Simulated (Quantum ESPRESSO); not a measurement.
# TiCo (Pm-3m) in Quantum ESPRESSO: notebook, part 2 of 2

Quantum ESPRESSO 7.5.

## Step 3: Single point, LDA, collinear spin, ferromagnetic start, 12.51 Å³/atom

Contents of pw.in:

```
&CONTROL
  calculation = 'scf'
  prefix = 'pwscf'
  outdir = './tmp'
  pseudo_dir = './pseudo'
  tprnfor = .true.
  tstress = .true.
  disk_io = 'nowf'
/
&SYSTEM
  ibrav = 0
  nat = 2
  ntyp = 2
  ecutwfc = 56
  ecutrho = 448
  nbnd = 25
  occupations = 'smearing'
  smearing = 'fd'
  degauss = 0.00367493
  nspin = 2
  starting_magnetization(1) = 0.1176
  starting_magnetization(2) = 0.0833
/
&ELECTRONS
  conv_thr = 4d-10
  electron_maxstep = 120
  mixing_beta = 0.3
/
ATOMIC_SPECIES
Co    58.9332 co_lda_v1.2.uspp.F.UPF
Ti    47.8670 ti_lda_v1.4.uspp.F.UPF
CELL_PARAMETERS angstrom
   2.9251528449    0.0000000000    0.0000000000
   0.0000000000    2.9251528449    0.0000000000
   0.0000000000    0.0000000000    2.9251528449
ATOMIC_POSITIONS crystal
Co     0.5000000000    0.5000000000    0.5000000000
Ti     0.0000000000    0.0000000000    0.0000000000
K_POINTS automatic
9 9 9 0 0 0
```

Potentials or basis: GBRV 1.5 LDA.

Command:

```bash
$ OMP_NUM_THREADS=1 mpirun -n 2 pw.x -nk 2 -in pw.in > pw.out
```

pw.out:

```text
This program is part of the open-source Quantum ESPRESSO suite
     for quantum simulation of materials; please cite
         "P. Giannozzi et al., J. Phys.:Condens. Matter 21 395502 (2009);
         "P. Giannozzi et al., J. Phys.:Condens. Matter 29 465901 (2017);
         "P. Giannozzi et al., J. Chem. Phys. 152 154105 (2020);
     in publications or presentations arising from this work. More details at

     Message from routine setup:
     using ibrav=0 with symmetry is DISCOURAGED, use correct ibrav instead

     K-points division:     npool     =       2
     Subspace diagonalization in iterative solution of the eigenvalue problem:
     a serial algorithm will be used

     G-vector sticks info
     --------------------
     sticks:   dense  smooth     PW     G-vecs:    dense   smooth      PW
     Sum        1093     553    177                27081     9627    1743

     Using Slab Decomposition

[... 1050 lines left out ...]
   -76.8663 -40.5977 -40.5975 -40.5975 -38.9142 -15.7033 -15.7033 -15.7032
    14.6389  14.8118  14.8118  15.1901  15.1901  15.1921  16.9158  16.9158
    20.6453  20.6453  24.7868  25.3222  26.1388  26.1388  28.3670  28.3670
    29.0348

     the Fermi energy is    17.4055 ev

!    total energy              =    -417.64640603 Ry
     estimated scf accuracy    <          1.5E-10 Ry
     smearing contrib. (-TS)   =      -0.00208339 Ry
     internal energy E=F+TS    =    -417.64432263 Ry

     The total energy is F=E-TS. E is the sum of the following terms:
     one-electron contribution =    -204.00501776 Ry
     hartree contribution      =     117.97922437 Ry
     xc contribution           =     -50.17614633 Ry
     ewald contribution        =    -281.44238292 Ry

     total magnetization       =    -0.00 Bohr mag/cell
     absolute magnetization    =     0.00 Bohr mag/cell

     convergence has been achieved in  36 iterations

     negative rho (up, down):  1.877E-04 1.877E-04

     Forces acting on atoms (cartesian axes, Ry/au):

     atom    1 type  1   force =     0.00000000    0.00000000    0.00000000
     atom    2 type  2   force =     0.00000000    0.00000000    0.00000000

     Total force =     0.000000     Total SCF correction =     0.000000

     Computing stress (Cartesian axis) and pressure

     negative rho (up, down):  1.877E-04 1.877E-04
          total   stress  (Ry/bohr**3)                   (kbar)     P=      -49.60
  -0.00033717   0.00000000   0.00000000          -49.60        0.00        0.00
   0.00000000  -0.00033717   0.00000000            0.00      -49.60        0.00
   0.00000000   0.00000000  -0.00033717            0.00        0.00      -49.60

=------------------------------------------------------------------------------=
   JOB DONE.
=------------------------------------------------------------------------------=
```

Run time: 46 s. Hardware: 2 MPI ranks of Arm Neoverse V2, shared host; peak memory 0.24 GiB.

What came out:

```yaml
Free_energy: -5682.3688 eV
Pressure: -5.0 GPa
Band_gap_on_the_k_mesh: none (metal or under the smearing width)
Net_moment: 0.00 μB per cell
Absolute_moment: 0.00 μB per cell
Valence_electrons_inside_the_program's_atomic_spheres: Co 15.84; Ti 9.98
```

Caveat: the starting moments collapsed, and a magnetic state may lie lower.

## Step 4: Single point, LDA, collinear spin, ferromagnetic start, 12.78 Å³/atom

pw.in: that of step 3 with these lines changed.

```diff
@@ -32,5 +32,5 @@
 CELL_PARAMETERS angstrom
-   2.9251528449    0.0000000000    0.0000000000
-   0.0000000000    2.9251528449    0.0000000000
-   0.0000000000    0.0000000000    2.9251528449
+   2.9457531915    0.0000000000    0.0000000000
+   0.0000000000    2.9457531915    0.0000000000
+   0.0000000000    0.0000000000    2.9457531915
 ATOMIC_POSITIONS crystal
```

Command:

```bash
$ OMP_NUM_THREADS=1 mpirun -n 2 pw.x -nk 2 -in pw.in > pw.out
```

Wall time 60 s (2 MPI ranks of Arm Neoverse V2, shared host); peak memory 0.24 GiB.

Results (log left out):

| Quantity | Value |
| --- | --- |
| Free energy | -5682.3462 eV |
| Pressure | -8.8 GPa |
| Band gap on the k mesh | none (metal or under the smearing width) |
| Net moment | 0.00 μB per cell |
| Absolute moment | 0.00 μB per cell |
| Valence electrons inside the program's atomic spheres | Co 15.86; Ti 9.99 |

Caveat: the starting moments collapsed, and a magnetic state may lie lower.

## Step 5: Single point, LDA, collinear spin, ferromagnetic start, 13.05 Å³/atom

pw.in: that of step 4 with these lines changed.

```diff
@@ -32,5 +32,5 @@
 CELL_PARAMETERS angstrom
-   2.9457531915    0.0000000000    0.0000000000
-   0.0000000000    2.9457531915    0.0000000000
-   0.0000000000    0.0000000000    2.9457531915
+   2.9660693728    0.0000000000    0.0000000000
+   0.0000000000    2.9660693728    0.0000000000
+   0.0000000000    0.0000000000    2.9660693728
 ATOMIC_POSITIONS crystal
```

Command:

```bash
$ OMP_NUM_THREADS=1 mpirun -n 2 pw.x -nk 2 -in pw.in > pw.out
```

Wall time 51 s (2 MPI ranks of Arm Neoverse V2, shared host); peak memory 0.24 GiB.

The run converged. Its results:

| Item | Value |
| --- | --- |
| Free energy | -5682.3216 eV |
| Pressure | -11.7 GPa |
| Band gap on the k mesh | none (metal or under the smearing width) |
| Net moment | 0.47 μB per cell |
| Absolute moment | 0.58 μB per cell |
| Site moments | Co +0.53; Ti -0.03 μB |
| Valence electrons inside the program's atomic spheres | Co 15.87; Ti 10.00 |

## Step 6: Single point, LDA, collinear spin, ferromagnetic start, 13.31 Å³/atom

pw.in: that of step 5 with these lines changed.

```diff
@@ -32,5 +32,5 @@
 CELL_PARAMETERS angstrom
-   2.9660693728    0.0000000000    0.0000000000
-   0.0000000000    2.9660693728    0.0000000000
-   0.0000000000    0.0000000000    2.9660693728
+   2.9861109900    0.0000000000    0.0000000000
+   0.0000000000    2.9861109900    0.0000000000
+   0.0000000000    0.0000000000    2.9861109900
 ATOMIC_POSITIONS crystal
```

Potentials or basis: GBRV 1.5 LDA.

Command:

```bash
$ OMP_NUM_THREADS=1 mpirun -n 2 pw.x -nk 2 -in pw.in > pw.out
```

It took 44 s on 2 MPI ranks of Arm Neoverse V2, shared host; peak memory 0.24 GiB.

Results (log left out):

| Quantity | Value |
| --- | --- |
| Free energy | -5682.2777 eV |
| Pressure | -14.8 GPa |
| Band gap on the k mesh | none (metal or under the smearing width) |
| Net moment | 0.49 μB per cell |
| Absolute moment | 0.63 μB per cell |
| Site moments | Co +0.56; Ti -0.03 μB |
| Valence electrons inside the program's atomic spheres | Co 15.89; Ti 10.01 |

## Step 7: Single point, LDA, collinear spin, ferromagnetic start, 13.58 Å³/atom

pw.in: that of step 6 with these lines changed.

```diff
@@ -32,5 +32,5 @@
 CELL_PARAMETERS angstrom
-   2.9861109900    0.0000000000    0.0000000000
-   0.0000000000    2.9861109900    0.0000000000
-   0.0000000000    0.0000000000    2.9861109900
+   3.0058871358    0.0000000000    0.0000000000
+   0.0000000000    3.0058871358    0.0000000000
+   0.0000000000    0.0000000000    3.0058871358
 ATOMIC_POSITIONS crystal
```

Command:

```bash
$ OMP_NUM_THREADS=1 mpirun -n 2 pw.x -nk 2 -in pw.in > pw.out
```

Run time: 43 s. Hardware: 2 MPI ranks of Arm Neoverse V2, shared host; peak memory 0.24 GiB.

It converged, with:

- Free energy: -5682.2243 eV
- Pressure: -17.5 GPa
- Band gap on the k mesh: none (metal or under the smearing width)
- Net moment: 0.51 μB per cell
- Absolute moment: 0.67 μB per cell
- Site moments: Co +0.59; Ti -0.04 μB
- Valence electrons inside the program's atomic spheres: Co 15.90; Ti 10.02

## Step 8: Single point, LDA, collinear spin, ferromagnetic start, 13.85 Å³/atom

pw.in: that of step 7 with these lines changed.

```diff
@@ -32,5 +32,5 @@
 CELL_PARAMETERS angstrom
-   3.0058871358    0.0000000000    0.0000000000
-   0.0000000000    3.0058871358    0.0000000000
-   0.0000000000    0.0000000000    3.0058871358
+   3.0254064304    0.0000000000    0.0000000000
+   0.0000000000    3.0254064304    0.0000000000
+   0.0000000000    0.0000000000    3.0254064304
 ATOMIC_POSITIONS crystal
```

Command:

```bash
$ OMP_NUM_THREADS=1 mpirun -n 2 pw.x -nk 2 -in pw.in > pw.out
```

Wall time 50 s (2 MPI ranks of Arm Neoverse V2, shared host); peak memory 0.24 GiB.

The run converged. Its results:

```yaml
Free_energy: -5682.1625 eV
Pressure: -19.9 GPa
Band_gap_on_the_k_mesh: none (metal or under the smearing width)
Net_moment: 0.54 μB per cell
Absolute_moment: 0.72 μB per cell
Site_moments: Co +0.63; Ti -0.05 μB
Valence_electrons_inside_the_program's_atomic_spheres: Co 15.92; Ti 10.04
```

## Step 9: Single point, LDA, collinear spin, ferromagnetic start, 14.11 Å³/atom

pw.in: that of step 8 with these lines changed.

```diff
@@ -32,5 +32,5 @@
 CELL_PARAMETERS angstrom
-   3.0254064304    0.0000000000    0.0000000000
-   0.0000000000    3.0254064304    0.0000000000
-   0.0000000000    0.0000000000    3.0254064304
+   3.0446770546    0.0000000000    0.0000000000
+   0.0000000000    3.0446770546    0.0000000000
+   0.0000000000    0.0000000000    3.0446770546
 ATOMIC_POSITIONS crystal
```

Potentials or basis: GBRV 1.5 LDA.

Command:

```bash
$ OMP_NUM_THREADS=1 mpirun -n 2 pw.x -nk 2 -in pw.in > pw.out
```

It took 47 s on 2 MPI ranks of Arm Neoverse V2, shared host; peak memory 0.24 GiB.

It converged, with:

```
Free energy                                           : -5682.0933 eV
Pressure                                              : -21.9 GPa
Band gap on the k mesh                                : none (metal or under the smearing width)
Net moment                                            : 0.56 μB per cell
Absolute moment                                       : 0.78 μB per cell
Site moments                                          : Co +0.67; Ti -0.06 μB
Valence electrons inside the program's atomic spheres : Co 15.93; Ti 10.05
```

## Step 10: Equation of state, LDA, collinear spin, ferromagnetic start

Potentials or basis: GBRV 1.5 LDA.

No new run: the results of the series are fitted here.

Results:

```yaml
Equilibrium_volume: "12.28 Å³/atom (rough: see the caveat)"
Bulk_modulus: 193 GPa (rough)
```

Energy against volume, from the lowest point:
```tsv
volume (Å³/atom)	energy (meV/atom)
12.515	0.00
12.781	11.34
13.047	23.64
13.313	45.56
13.580	72.24
13.846	103.17
14.112	137.77
```

Caveat: the fit is doubtful: noisy points or a state that changes with volume; the minimum lies near or beyond the end of the volumes run.
